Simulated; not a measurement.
# FePt3: tests of the settings, part 3 of 4

This session on FePt3 sets out to see how the mixing preconditioner moves the results.

DFT PBE, scalar-relativistic, plane waves, PAW. Earlier steps stand in the parts before.

## (5) Mixing preconditioner set to kerker-dos

Contents of input.yaml:

```yaml
crystal:
  lattice:
    - [3.864, 0.0, 0.0]
    - [0.0, 3.864, 0.0]
    - [0.0, 0.0, 3.864]
  atoms:
    - { symbol: Fe, position: [0.0, 0.0, 0.0], spin: 3.6 }
    - { symbol: Pt, position: [0.0, 0.5, 0.5], spin: 0.42 }
    - { symbol: Pt, position: [0.5, 0.0, 0.5], spin: 0.42 }
    - { symbol: Pt, position: [0.5, 0.5, 0.0], spin: 0.42 }
basis:
  ecutwfc: 420
kpoints:
  mp_grid: { grid: [12, 12, 12] }
hamiltonian:
  xc: pbe
scf:
  occupations: { method: gaussian, width: 0.1 }
  mixing: { preconditioner: kerker_dos }
  max_iter: 120
  lower_state_search: "off"
  initial_density: { chi_scale: 0, normalization: atom }
output:
  forces: true
  stress: true
  eigenvalues: true
  populations: true
magnetization:
  spin_polarized: true
```

On the command line:

```sh
$ dft run input.yaml --threads 1 --pin off --max-ram 2560MiB --backend cpu --events-out ev --progress --plain --runs-dir out
```

Output:

```text
Warning: RAYON_NUM_THREADS=1 ignored (pool sized by the plan → 1); use --threads N
Engine: dft, x86_64-unknown-linux-gnu
Pseudopotentials: kind: paw
Pseudopotential: Fe, paw, valence charge 16, recommended cutoff 420 eV (normal), Fe.paw
Pseudopotential: Pt, paw, valence charge 18, recommended cutoff 420 eV (normal), Pt.paw
Functional definition: PBE
  parameter kappa = 0.804
  parameter beta = 0.06672455060314922
  exchange = pbe_x(kappa = kappa, mu = beta*pi^2/3)
  correlation = pbe_c(beta = beta)
Crystal: 4 atoms, lattice volume = 57.691 Å³
Basis set: ecut = 420 eV, 1141 PW (Γ), exchange–correlation on 54×54×54 points (8 copies of the dense FFT grid, shifted against one another)
Bands: 45, of which v1, the nominal top of the filled ones, is band 35 counted from 1 (34 counted from 0)
Symmetry: 48 space group operations
Space group: Pm-3m (ITA 221), of the structure as read, at distance tolerance 3.9e-5 Å
Magnetic group: BNS 221.92 (UNI 1594), of the structure as read, at distance tolerance 3.9e-5 Å
k-points: 84 of 1728
Non-local potential: Fe, projectors of the file, l = 0: 3, l = 1: 2, l = 2: 3, l = 3: 1
Non-local potential: Pt, projectors of the file, l = 0: 3, l = 1: 2, l = 2: 2, l = 3: 1
PAW form: soft (Blöchl's): semilocal exchange-correlation on the pseudo side does not see the compensation charge
PAW one-centre angular grid: Fe, 590 points (default); XC on 64 Gauss nodes
PAW one-centre angular grid: Pt, 590 points (default); XC on 64 Gauss nodes
Initial density: superposition of atomic densities (neutral atoms: chi_scale 0, normalization atom)
Starting moments: Σ|m| = 4.86 μB on 4 of 4 sites
Initial wavefunctions: pseudopotential atomic-orbital guess
Functional: x = pbe(κ = 0.804, μ = 0.2195149727645171), c = pbe(β = 0.06672455060314922)
spin=Collinear: DOS-adaptive Kerker preconditioning applied to the charge; magnetization (m = ρ↑ − ρ↓) channel mixes plain (no charge-response kernel on spin).
SCF iter   1: F=—  HF=-42054.195311 eV  |F-HF|=—  |Δ(HF+E_count)|=         —  Δρ=2.18e-1 (↑7.81e-2 ↓2.18e-1)  dr2=5.55e1  dr2_m=5.15e0  M=2.500 μB ∫|m|=2.563 μB  β_m=0.30  ethr=3.10e-3  ⟨swp⟩=5.7  Hψ=24586  notcnv=0  defer=57
SCF iter   2: F=—  HF=-42052.106912 eV  |F-HF|=—  |Δ(HF+E_count)|=    2.09e0  Δρ=1.25e-1 (↑6.88e-2 ↓1.25e-1)  dr2=1.67e1  dr2_m=6.19e-1  M=4.374 μB ∫|m|=4.420 μB  β_m=0.30  ethr=3.10e-3  ⟨swp⟩=3.1  Hψ=16521  notcnv=0  defer=505
SCF iter   3: F=—  HF=-42050.525040 eV  |F-HF|=—  |Δ(HF+E_count)|=    1.58e0  Δρ=2.87e-2 (↑2.58e-2 ↓2.87e-2)  dr2=1.75e0  dr2_m=1.87e-2  M=3.938 μB ∫|m|=4.008 μB  β_m=0.30  ethr=3.10e-3  ⟨swp⟩=2.7  Hψ=14681  notcnv=0  defer=591
SCF iter   4: F=—  HF=-42050.219785 eV  |F-HF|=—  |Δ(HF+E_count)|=   3.05e-1  Δρ=2.14e-2 (↑2.14e-2 ↓1.59e-2)  dr2=9.13e-2  dr2_m=1.41e-1  M=4.161 μB ∫|m|=4.247 μB  β_m=0.30  ethr=2.50e-3  ⟨swp⟩=2.2  Hψ=13894  notcnv=0  defer=564
SCF iter   5: F=—  HF=-42050.258434 eV  |F-HF|=—  |Δ(HF+E_count)|=   3.86e-2  Δρ=4.27e-2 (↑7.41e-3 ↓4.27e-2)  dr2=9.30e-1  dr2_m=2.98e-1  M=4.428 μB ∫|m|=4.519 μB  β_m=0.30  ethr=1.30e-4  ⟨swp⟩=2.1  Hψ=14196  notcnv=0  defer=511
SCF iter   6: F=—  HF=-42050.334908 eV  |F-HF|=—  |Δ(HF+E_count)|=   7.65e-2  Δρ=4.88e-2 (↑1.96e-2 ↓4.88e-2)  dr2=3.17e0  dr2_m=1.42e-1  M=3.697 μB ∫|m|=3.837 μB  β_m=0.30  ethr=1.30e-4  ⟨swp⟩=2.1  Hψ=14100  notcnv=0  defer=515
SCF iter   7: F=—  HF=-42050.229013 eV  |F-HF|=—  |Δ(HF+E_count)|=   1.06e-1  Δρ=1.67e-2 (↑1.31e-2 ↓1.67e-2)  dr2=1.79e-2  dr2_m=1.16e-1  M=4.276 μB ∫|m|=4.393 μB  β_m=1.00  ethr=1.30e-4  ⟨swp⟩=2.0  Hψ=13722  notcnv=0  defer=520
SCF iter   8: F=—  HF=-42050.227569 eV  |F-HF|=—  |Δ(HF+E_count)|=   1.44e-3  Δρ=3.81e-3 (↑1.88e-3 ↓3.81e-3)  dr2=9.59e-3  dr2_m=3.04e-3  M=4.333 μB ∫|m|=4.474 μB  β_m=1.00  ethr=2.56e-5  ⟨swp⟩=2.0  Hψ=13060  notcnv=0  defer=516
SCF iter   9: F=—  HF=-42050.240647 eV  |F-HF|=—  |Δ(HF+E_count)|=   1.31e-2  Δρ=2.69e-3 (↑1.43e-3 ↓2.69e-3)  dr2=1.06e-2  dr2_m=5.51e-4  M=4.354 μB ∫|m|=4.504 μB  β_m=0.30  ethr=1.37e-5  ⟨swp⟩=2.0  Hψ=12674  notcnv=0  defer=516
Mixer restart at iter 9: flushing history
spin-set hold released at iteration 9 (site moments contracting): the magnetisation degrees of freedom join the quasi-Newton model from the next iteration; the mixer history was flushed
SCF iter  10: F=—  HF=-42050.251258 eV  |F-HF|=—  |Δ(HF+E_count)|=   1.06e-2  Δρ=9.47e-4 (↑9.47e-4 ↓9.19e-4)  dr2=7.04e-4  dr2_m=1.67e-4  M=4.346 μB ∫|m|=4.498 μB  β_m=0.51  ethr=1.37e-5  ⟨swp⟩=1.6  Hψ=7603  notcnv=0  defer=516
SCF iter  11: F=—  HF=-42050.264038 eV  |F-HF|=—  |Δ(HF+E_count)|=   1.28e-2  Δρ=8.66e-3 (↑1.71e-3 ↓8.66e-3)  dr2=6.91e-2  dr2_m=8.22e-3  M=4.415 μB ∫|m|=4.570 μB  β_m=0.51  ethr=1.01e-6  ⟨swp⟩=2.1  Hψ=12919  notcnv=0  defer=516
SCF iter  12: F=—  HF=-42050.262186 eV  |F-HF|=—  |Δ(HF+E_count)|=   1.85e-3  Δρ=1.36e-3 (↑5.88e-4 ↓1.36e-3)  dr2=1.41e-3  dr2_m=4.01e-4  M=4.382 μB ∫|m|=4.541 μB  β_m=0.72  ethr=1.01e-6  ⟨swp⟩=2.0  Hψ=12922  notcnv=0  defer=516
SCF iter  13: F=—  HF=-42050.262406 eV  |F-HF|=—  |Δ(HF+E_count)|=   2.21e-4  Δρ=1.01e-3 (↑2.09e-4 ↓1.01e-3)  dr2=6.63e-4  dr2_m=1.06e-4  M=4.368 μB ∫|m|=4.529 μB  β_m=0.86  ethr=1.01e-6  ⟨swp⟩=1.9  Hψ=10235  notcnv=0  defer=506
SCF iter  14: F=—  HF=-42050.262421 eV  |F-HF|=—  |Δ(HF+E_count)|=   1.45e-5  Δρ=6.50e-4 (↑1.54e-4 ↓6.50e-4)  dr2=3.29e-4  dr2_m=3.70e-5  M=4.370 μB ∫|m|=4.530 μB  β_m=0.93  ethr=9.47e-7  ⟨swp⟩=1.0  Hψ=7054  notcnv=0  defer=506
SCF iter  15: F=—  HF=-42050.262403 eV  |F-HF|=—  |Δ(HF+E_count)|=   1.74e-5  Δρ=1.27e-4 (↑4.39e-5 ↓1.27e-4)  dr2=2.14e-5  dr2_m=1.19e-6  M=4.375 μB ∫|m|=4.536 μB  β_m=0.97  ethr=4.70e-7  ⟨swp⟩=1.3  Hψ=7121  notcnv=0  defer=506
SCF iter  16: F=—  HF=-42050.262409 eV  |F-HF|=—  |Δ(HF+E_count)|=   5.34e-6  Δρ=5.47e-5 (↑1.78e-5 ↓5.47e-5)  dr2=3.71e-6  dr2_m=2.26e-7  M=4.375 μB ∫|m|=4.535 μB  β_m=0.80  ethr=3.06e-8  ⟨swp⟩=1.0  Hψ=7095  notcnv=0  defer=506
SCF iter  17: F=-42050.262409 eV  HF=-42050.262409 eV  |F-HF|=3.10e-9  |Δ(HF+E_count)|=   1.13e-7  Δρ=2.45e-6 (↑2.11e-6 ↓2.45e-6)  dr2=8.70e-9  dr2_m=1.01e-9  M=4.374 μB ∫|m|=4.535 μB  ethr=1.43e-10  ⟨swp⟩=7.9  Hψ=28730  notcnv=0
SCF 1 converged in 17 iterations: F = -42050.262409 eV  dr2 = 8.70e-9
SCF converged after 17 iterations
Magnetization: 4.3742 μB (37.1871 up, 32.8129 down)
Absolute magnetization: 4.5354 μB (∫|ρ↑−ρ↓|, with the PAW one-centre terms)
Spin contamination: 0.0988 ħ² per cell (⟨S²⟩ above its minimum at these occupations)
Per-site moments (μB) at R_I (Å): [(3.269115490900861, 1.127057498533238), (0.38388706786185095, 1.127057498533238), (0.3838870678618513, 1.127057498533238), (0.3838870678618516, 1.127057498533238)]
Free energy (F): -42050.262409 eV
Harris-Foulkes:  -42050.262409 eV  (|F-HF|=3.10e-9)
Internal energy: -42050.242679 eV  (E = F + TS)
E sigma→0 (E₀):  -42050.252544 eV
Entropy (-TS):   -0.019730 eV (-4.932 meV/atom)
Fermi energy:    22.307440 eV
--- Per-component energies (eV) ---
  E_band       = -622.942868
  E_kinetic    = 2260.407233
  E_local      = -6564.653193  (includes V_loc(G=0)·N_el)
  E_nonlocal   = 822.197819
  E_hartree    = 2543.939726
  E_xc         = -903.825100
  E_vxc        = -1061.123019  (∫ρ·V_xc dr)
  E_paw        = -29730.518206  (= ΣΔE_a)
  E_vpaw       = -1167.652779  (= ΣTr[D̂ρ^β])
  E_aug_tail   = 0.001453  (compensation charges beyond the density's cutoff)
  E_ewald      = -10477.792411
  E_smearing   = -0.019730  (= −TS)
  E_closure    = -0.000000  (closes the sum)
  Σ components = -42050.262409   (vs F -42050.262409, Δ=0.00e0)
--- Forces (eV/Å), atoms counted from 1 ---
  atom   1  Fe     0.00000000    -0.00000000    -0.00000000
  atom   2  Pt     0.00000000     0.00000000     0.00000000
  atom   3  Pt     0.00000000    -0.00000000    -0.00000000
  atom   4  Pt    -0.00000000     0.00000000     0.00000000
  max |Σ_I F_I| component: 7.14e-29 eV/Å
--- Stress (GPa, compression-positive) ---
        9.203009       0.000000       0.000000
        0.000000       9.203009       0.000000
        0.000000       0.000000       9.203009
  P = ⅓ Tr σ = 9.2030 GPa (92.030 kbar)
--- Band table (eV; the first three rows and the last of 168) ---
  k-point 0 ↑: bands = ["-76.4676", "-76.4262", "-76.4262", "-67.3432", "-33.3774", "-33.3774", "-33.3774", "-30.8980", "-30.8980", "-30.8980", "-30.6538", "-30.6538", "-30.6538", "-30.5272", "-30.5272", "-30.5272", "12.0870", "14.8349", "15.4643", "15.4643", "15.6883", "15.6883", "15.6883", "18.3848", "18.3848", "18.3848", "19.8216", "19.8216", "21.2593", "21.2593", "21.2593", "21.4198", "21.4198", "22.2277", "22.7233", "22.7233", "22.7233", "23.8213", "23.8213", "23.8213", "30.6969", "30.6969", "31.9425", "33.0838", "33.0838"]
  k-point 1 ↑: bands = ["-76.4669", "-76.4268", "-76.4262", "-67.3432", "-33.3772", "-33.3772", "-33.3772", "-30.8946", "-30.8946", "-30.8923", "-30.6547", "-30.6547", "-30.6540", "-30.5340", "-30.5299", "-30.5299", "12.1797", "14.8959", "15.4936", "15.5353", "15.7225", "15.7427", "15.7427", "18.3349", "18.4229", "18.4229", "19.7767", "19.8342", "21.0473", "21.0473", "21.2546", "21.3203", "21.3997", "22.1433", "22.2986", "22.2986", "22.7235", "23.3766", "24.4096", "24.4096", "30.6537", "30.7875", "32.1285", "33.1504", "33.1504"]
  k-point 2 ↑: bands = ["-76.4651", "-76.4286", "-76.4262", "-67.3432", "-33.3769", "-33.3769", "-33.3767", "-30.8849", "-30.8849", "-30.8752", "-30.6577", "-30.6577", "-30.6547", "-30.5540", "-30.5374", "-30.5374", "12.4530", "15.0698", "15.5736", "15.7411", "15.8228", "15.9050", "15.9050", "18.1917", "18.5369", "18.5369", "19.6478", "19.8700", "20.4754", "20.4754", "21.0334", "21.2423", "21.3330", "21.7397", "21.7397", "21.9078", "22.3490", "22.7242", "25.4185", "25.4185", "30.4897", "30.5327", "33.1228", "33.1228", "33.2332"]
  k-point 83 ↓: bands = ["-76.2088", "-76.2088", "-76.2088", "-63.6110", "-30.7655", "-30.5810", "-30.5810", "-30.5810", "-30.2870", "-30.2870", "-30.2401", "-30.2401", "-30.2401", "-29.7049", "-29.7049", "-29.7049", "15.3203", "15.3434", "15.3434", "15.3434", "18.3507", "18.3507", "18.3507", "19.2429", "19.2429", "19.2429", "20.0048", "20.0048", "21.5615", "21.5615", "21.5615", "21.7644", "22.5616", "22.5616", "22.5616", "23.1240", "23.1240", "23.1240", "23.3679", "23.3679", "28.0324", "28.0324", "28.0324", "29.8727", "37.0171"]
--- Löwdin populations: 4 sites ---
  site symbol       q [e]    m [muB]
     0     Fe     15.4281     3.2238
     1     Pt     17.9593     0.4096
     2     Pt     17.9593     0.4096
     3     Pt     17.9593     0.4096
  spilling = 0.009914 (of n_electrons = 70.000000)
```

Run time: 41 s. Hardware: 1 thread of Intel Xeon at 2.70GHz, shared host; peak memory 0.57 GiB.

Result: -10512.5631 eV/atom at zero smearing, pressure 9.20 GPa and no gap on the mesh. Site moments in spheres: Fe +3.27, Pt +0.38 (×3) μB; cell moment 4.37 μB.

[end of part 3 of 4]
